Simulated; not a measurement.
Molecular dynamics of Pb$_{4}$CS$_{8}$O

input.yaml

```yaml
crystal:
  lattice:
    - [6.149934, 0.0, 0.0]
    - [0.0, 6.149934, 0.0]
    - [0.0, 0.0, 16.664898]
  atoms:
    - { symbol: Pb, position: [0.00548663, 0.00779589, 0.39601095] }
    - { symbol: Pb, position: [-0.00029521, 0.00012413, 0.14536409] }
    - { symbol: S, position: [0.619032, 0.119032, 0.0600064] }
    - { symbol: S, position: [0.8859466, 0.38262279, 0.30863205] }
    - { symbol: S, position: [0.38168446, 0.1235316, 0.3084086] }
    - { symbol: S, position: [0.119032, 0.380968, 0.0600064] }
    - { symbol: Pb, position: [0.50002452, 0.50050672, 0.14532716] }
    - { symbol: Pb, position: [0.50241884, 0.50081762, 0.39308352] }
    - { symbol: S, position: [0.12252362, 0.62519009, 0.31010447] }
    - { symbol: S, position: [0.380968, 0.880968, 0.0600064] }
    - { symbol: S, position: [0.880968, 0.619032, 0.0600064] }
    - { symbol: S, position: [0.62424463, 0.88621951, 0.31070204] }
    - { symbol: C, position: [0.28882894, 0.25144746, 0.56622056] }
    - { symbol: O, position: [0.285544, 0.31093951, 0.6302213] }
basis:
  ecutwfc: 500.0
kpoints:
  mp_grid: { grid: [2, 2, 1] }
hamiltonian:
  xc: r2scan
scf:
  occupations: { method: fermi_dirac, width: 0.02 }
  lower_state_search: "off"
md:
  timestep: 1.5
  n_steps: 70
  ensemble: nvt_langevin
  temperature: 1200.0
  initial_velocities: maxwell_boltzmann
  seed: 125211
  friction: 0.05
  constraints: [{ sites: [2, 5, 9, 10] }]
```

Launched with:

```bash
$ dft run input.yaml --threads 2 --pin off --max-ram 5120MiB --backend cpu --events-out ev --progress --plain --runs-dir out
```

It starts from a partly relaxed structure (largest force component 0.14 eV/Å).

Output, in part (step lines):

```
md step     0: t =     0.00 fs  T =  1200.0 K  F+E_penalty+E_count = -55750.81508685 eV  E_kin = 1.551120 eV  (13 SCF iters)
md step     1: t =     1.50 fs  T =  1219.2 K  F+E_penalty+E_count = -55750.81196081 eV  E_kin = 1.575921 eV  (11 SCF iters)
md step     2: t =     3.00 fs  T =  1289.0 K  F+E_penalty+E_count = -55750.80387846 eV  E_kin = 1.666116 eV  (11 SCF iters)
md step     3: t =     4.50 fs  T =  1146.2 K  F+E_penalty+E_count = -55750.79017173 eV  E_kin = 1.481572 eV  (11 SCF iters)
md step     4: t =     6.00 fs  T =  1350.2 K  F+E_penalty+E_count = -55750.76372694 eV  E_kin = 1.745243 eV  (11 SCF iters)
md step     5: t =     7.50 fs  T =   941.4 K  F+E_penalty+E_count = -55750.72570728 eV  E_kin = 1.216843 eV  (9 SCF iters)
md step     6: t =     9.00 fs  T =  1024.7 K  F+E_penalty+E_count = -55750.68506663 eV  E_kin = 1.324486 eV  (9 SCF iters)
md step     7: t =    10.50 fs  T =   950.3 K  F+E_penalty+E_count = -55750.65550039 eV  E_kin = 1.228305 eV  (10 SCF iters)
md step     8: t =    12.00 fs  T =  1005.3 K  F+E_penalty+E_count = -55750.64463697 eV  E_kin = 1.299398 eV  (9 SCF iters)
md step     9: t =    13.50 fs  T =  1191.8 K  F+E_penalty+E_count = -55750.62729238 eV  E_kin = 1.540464 eV  (9 SCF iters)
md step    10: t =    15.00 fs  T =  1003.9 K  F+E_penalty+E_count = -55750.60463564 eV  E_kin = 1.297659 eV  (12 SCF iters)
md step    11: t =    16.50 fs  T =  1060.1 K  F+E_penalty+E_count = -55750.59312159 eV  E_kin = 1.370330 eV  (10 SCF iters)
md step    12: t =    18.00 fs  T =  1315.8 K  F+E_penalty+E_count = -55750.58490926 eV  E_kin = 1.700748 eV  (8 SCF iters)
md step    13: t =    19.50 fs  T =  1098.2 K  F+E_penalty+E_count = -55750.57219660 eV  E_kin = 1.419476 eV  (9 SCF iters)
md step    14: t =    21.00 fs  T =  1247.1 K  F+E_penalty+E_count = -55750.56334523 eV  E_kin = 1.611997 eV  (8 SCF iters)
md step    15: t =    22.50 fs  T =  1358.3 K  F+E_penalty+E_count = -55750.54292623 eV  E_kin = 1.755680 eV  (9 SCF iters)
md step    16: t =    24.00 fs  T =  1451.8 K  F+E_penalty+E_count = -55750.52528020 eV  E_kin = 1.876559 eV  (10 SCF iters)
md step    17: t =    25.50 fs  T =  1557.5 K  F+E_penalty+E_count = -55750.49902979 eV  E_kin = 2.013231 eV  (11 SCF iters)
md step    18: t =    27.00 fs  T =  1460.5 K  F+E_penalty+E_count = -55750.45931702 eV  E_kin = 1.887870 eV  (10 SCF iters)
md step    19: t =    28.50 fs  T =  1424.5 K  F+E_penalty+E_count = -55750.42919994 eV  E_kin = 1.841299 eV  (9 SCF iters)
md step    20: t =    30.00 fs  T =  1202.0 K  F+E_penalty+E_count = -55750.41010642 eV  E_kin = 1.553696 eV  (10 SCF iters)
md step    21: t =    31.50 fs  T =  1181.2 K  F+E_penalty+E_count = -55750.37911325 eV  E_kin = 1.526813 eV  (9 SCF iters)
md step    22: t =    33.00 fs  T =  1135.5 K  F+E_penalty+E_count = -55750.34894051 eV  E_kin = 1.467717 eV  (9 SCF iters)
md step    23: t =    34.50 fs  T =  1195.3 K  F+E_penalty+E_count = -55750.31888497 eV  E_kin = 1.545048 eV  (8 SCF iters)
md step    24: t =    36.00 fs  T =  1124.8 K  F+E_penalty+E_count = -55750.28693628 eV  E_kin = 1.453954 eV  (8 SCF iters)
md step    25: t =    37.50 fs  T =  1462.5 K  F+E_penalty+E_count = -55750.25890367 eV  E_kin = 1.890471 eV  (8 SCF iters)
md step    26: t =    39.00 fs  T =  1349.0 K  F+E_penalty+E_count = -55750.22858163 eV  E_kin = 1.743723 eV  (9 SCF iters)
md step    27: t =    40.50 fs  T =  1209.0 K  F+E_penalty+E_count = -55750.21748566 eV  E_kin = 1.562703 eV  (8 SCF iters)
md step    28: t =    42.00 fs  T =  1393.2 K  F+E_penalty+E_count = -55750.18521490 eV  E_kin = 1.800906 eV  (9 SCF iters)
md step    29: t =    43.50 fs  T =  1231.4 K  F+E_penalty+E_count = -55750.12550918 eV  E_kin = 1.591772 eV  (9 SCF iters)
md step    30: t =    45.00 fs  T =  1046.2 K  F+E_penalty+E_count = -55750.13308950 eV  E_kin = 1.352292 eV  (10 SCF iters)
md step    31: t =    46.50 fs  T =  1042.1 K  F+E_penalty+E_count = -55750.14173164 eV  E_kin = 1.347033 eV  (8 SCF iters)
md step    32: t =    48.00 fs  T =  1041.8 K  F+E_penalty+E_count = -55750.09917807 eV  E_kin = 1.346667 eV  (8 SCF iters)
md step    33: t =    49.50 fs  T =  1178.7 K  F+E_penalty+E_count = -55750.02715810 eV  E_kin = 1.523558 eV  (9 SCF iters)
md step    34: t =    51.00 fs  T =   916.0 K  F+E_penalty+E_count = -55749.98863682 eV  E_kin = 1.183967 eV  (9 SCF iters)
md step    35: t =    52.50 fs  T =  1033.7 K  F+E_penalty+E_count = -55749.97235454 eV  E_kin = 1.336103 eV  (10 SCF iters)
md step    36: t =    54.00 fs  T =  1188.7 K  F+E_penalty+E_count = -55749.95089336 eV  E_kin = 1.536556 eV  (9 SCF iters)
md step    37: t =    55.50 fs  T =  1218.7 K  F+E_penalty+E_count = -55749.90930491 eV  E_kin = 1.575249 eV  (9 SCF iters)
md step    38: t =    57.00 fs  T =  1107.0 K  F+E_penalty+E_count = -55749.82386884 eV  E_kin = 1.430865 eV  (9 SCF iters)
md step    39: t =    58.50 fs  T =  1080.4 K  F+E_penalty+E_count = -55749.76613273 eV  E_kin = 1.396477 eV  (9 SCF iters)
md step    40: t =    60.00 fs  T =  1257.7 K  F+E_penalty+E_count = -55749.78976704 eV  E_kin = 1.625698 eV  (10 SCF iters)
md step    41: t =    61.50 fs  T =  1066.4 K  F+E_penalty+E_count = -55749.83487081 eV  E_kin = 1.378490 eV  (9 SCF iters)
md step    42: t =    63.00 fs  T =  1179.8 K  F+E_penalty+E_count = -55749.85738518 eV  E_kin = 1.524987 eV  (7 SCF iters)
md step    43: t =    64.50 fs  T =   888.1 K  F+E_penalty+E_count = -55749.82526774 eV  E_kin = 1.148002 eV  (8 SCF iters)
md step    44: t =    66.00 fs  T =   845.0 K  F+E_penalty+E_count = -55749.78955131 eV  E_kin = 1.092220 eV  (8 SCF iters)
md step    45: t =    67.50 fs  T =  1005.4 K  F+E_penalty+E_count = -55749.81712526 eV  E_kin = 1.299629 eV  (8 SCF iters)
md step    46: t =    69.00 fs  T =  1022.5 K  F+E_penalty+E_count = -55749.87419350 eV  E_kin = 1.321664 eV  (8 SCF iters)
md step    47: t =    70.50 fs  T =  1111.7 K  F+E_penalty+E_count = -55749.90931651 eV  E_kin = 1.437008 eV  (8 SCF iters)
md step    48: t =    72.00 fs  T =   922.8 K  F+E_penalty+E_count = -55749.92529849 eV  E_kin = 1.192781 eV  (8 SCF iters)
md step    49: t =    73.50 fs  T =  1022.9 K  F+E_penalty+E_count = -55749.93731755 eV  E_kin = 1.322252 eV  (8 SCF iters)
md step    50: t =    75.00 fs  T =  1223.3 K  F+E_penalty+E_count = -55749.93234363 eV  E_kin = 1.581263 eV  (9 SCF iters)
md step    51: t =    76.50 fs  T =  1296.9 K  F+E_penalty+E_count = -55749.91086570 eV  E_kin = 1.676362 eV  (8 SCF iters)
md step    52: t =    78.00 fs  T =  1188.4 K  F+E_penalty+E_count = -55749.86132490 eV  E_kin = 1.536130 eV  (9 SCF iters)
md step    53: t =    79.50 fs  T =  1307.2 K  F+E_penalty+E_count = -55749.84964901 eV  E_kin = 1.689691 eV  (9 SCF iters)
md step    54: t =    81.00 fs  T =  1054.3 K  F+E_penalty+E_count = -55749.89696756 eV  E_kin = 1.362780 eV  (9 SCF iters)
md step    55: t =    82.50 fs  T =   969.2 K  F+E_penalty+E_count = -55749.94963369 eV  E_kin = 1.252731 eV  (9 SCF iters)
md step    56: t =    84.00 fs  T =   966.1 K  F+E_penalty+E_count = -55749.95029558 eV  E_kin = 1.248814 eV  (9 SCF iters)
md step    57: t =    85.50 fs  T =   801.3 K  F+E_penalty+E_count = -55749.85427696 eV  E_kin = 1.035773 eV  (9 SCF iters)
md step    58: t =    87.00 fs  T =   852.9 K  F+E_penalty+E_count = -55749.79256174 eV  E_kin = 1.102481 eV  (9 SCF iters)
md step    59: t =    88.50 fs  T =   904.5 K  F+E_penalty+E_count = -55749.88753343 eV  E_kin = 1.169136 eV  (10 SCF iters)
md step    60: t =    90.00 fs  T =   780.8 K  F+E_penalty+E_count = -55750.01290151 eV  E_kin = 1.009256 eV  (11 SCF iters)
md step    61: t =    91.50 fs  T =   954.2 K  F+E_penalty+E_count = -55750.03236268 eV  E_kin = 1.233453 eV  (9 SCF iters)
md step    62: t =    93.00 fs  T =  1075.1 K  F+E_penalty+E_count = -55750.00835766 eV  E_kin = 1.389633 eV  (9 SCF iters)
md step    63: t =    94.50 fs  T =  1147.6 K  F+E_penalty+E_count = -55749.99911473 eV  E_kin = 1.483341 eV  (10 SCF iters)
md step    64: t =    96.00 fs  T =  1373.0 K  F+E_penalty+E_count = -55750.00073120 eV  E_kin = 1.774773 eV  (8 SCF iters)
md step    65: t =    97.50 fs  T =  1682.2 K  F+E_penalty+E_count = -55749.98307435 eV  E_kin = 2.174474 eV  (9 SCF iters)
md step    66: t =    99.00 fs  T =  1948.7 K  F+E_penalty+E_count = -55749.96964414 eV  E_kin = 2.518936 eV  (8 SCF iters)
md step    67: t =   100.50 fs  T =  2282.9 K  F+E_penalty+E_count = -55749.94262859 eV  E_kin = 2.950914 eV  (9 SCF iters)
md step    68: t =   102.00 fs  T =  2104.5 K  F+E_penalty+E_count = -55749.87181067 eV  E_kin = 2.720246 eV  (8 SCF iters)
md step    69: t =   103.50 fs  T =  2110.1 K  F+E_penalty+E_count = -55749.79143103 eV  E_kin = 2.727506 eV  (8 SCF iters)
md step    70: t =   105.00 fs  T =  1835.5 K  F+E_penalty+E_count = -55749.69476690 eV  E_kin = 2.372530 eV  (9 SCF iters)
```

The run went to its last step. A run of 0.1 ps of so small a system gives no equilibrium averages. Limits of this set-up: coarse k mesh, thin slab, slab without dipole correction, no dispersion correction for a molecule that may bind weakly, a typed lattice constant that wasn't relaxed here.

Mean squared displacements from the first frame to the last: Pb 0.03 Å², S 0.06 Å², C 0.47 Å², O 0.20 Å².

Last frame:

```xyz
14
Lattice="6.1499 0.0000 0.0000 0.0000 6.1499 0.0000 0.0000 0.0000 16.6649" Properties=species:S:1:pos:R:3
Pb 0.068 0.308 6.589
Pb -0.016 0.054 2.490
S 3.807 0.732 1.000
S 5.274 2.681 4.850
S 2.286 0.997 4.812
S 0.732 2.343 1.000
Pb 2.938 3.006 2.505
Pb 3.168 3.127 6.445
S 0.675 3.767 5.076
S 2.343 5.418 1.000
S 5.418 3.807 1.000
S 3.991 5.446 4.950
C 1.470 2.060 9.766
O 2.192 1.905 10.602
```

The run took 17 min on 2 threads of AMD EPYC 9R45 96-Core Processor (Zen 5) (shared host), peak memory 2.1 GiB.
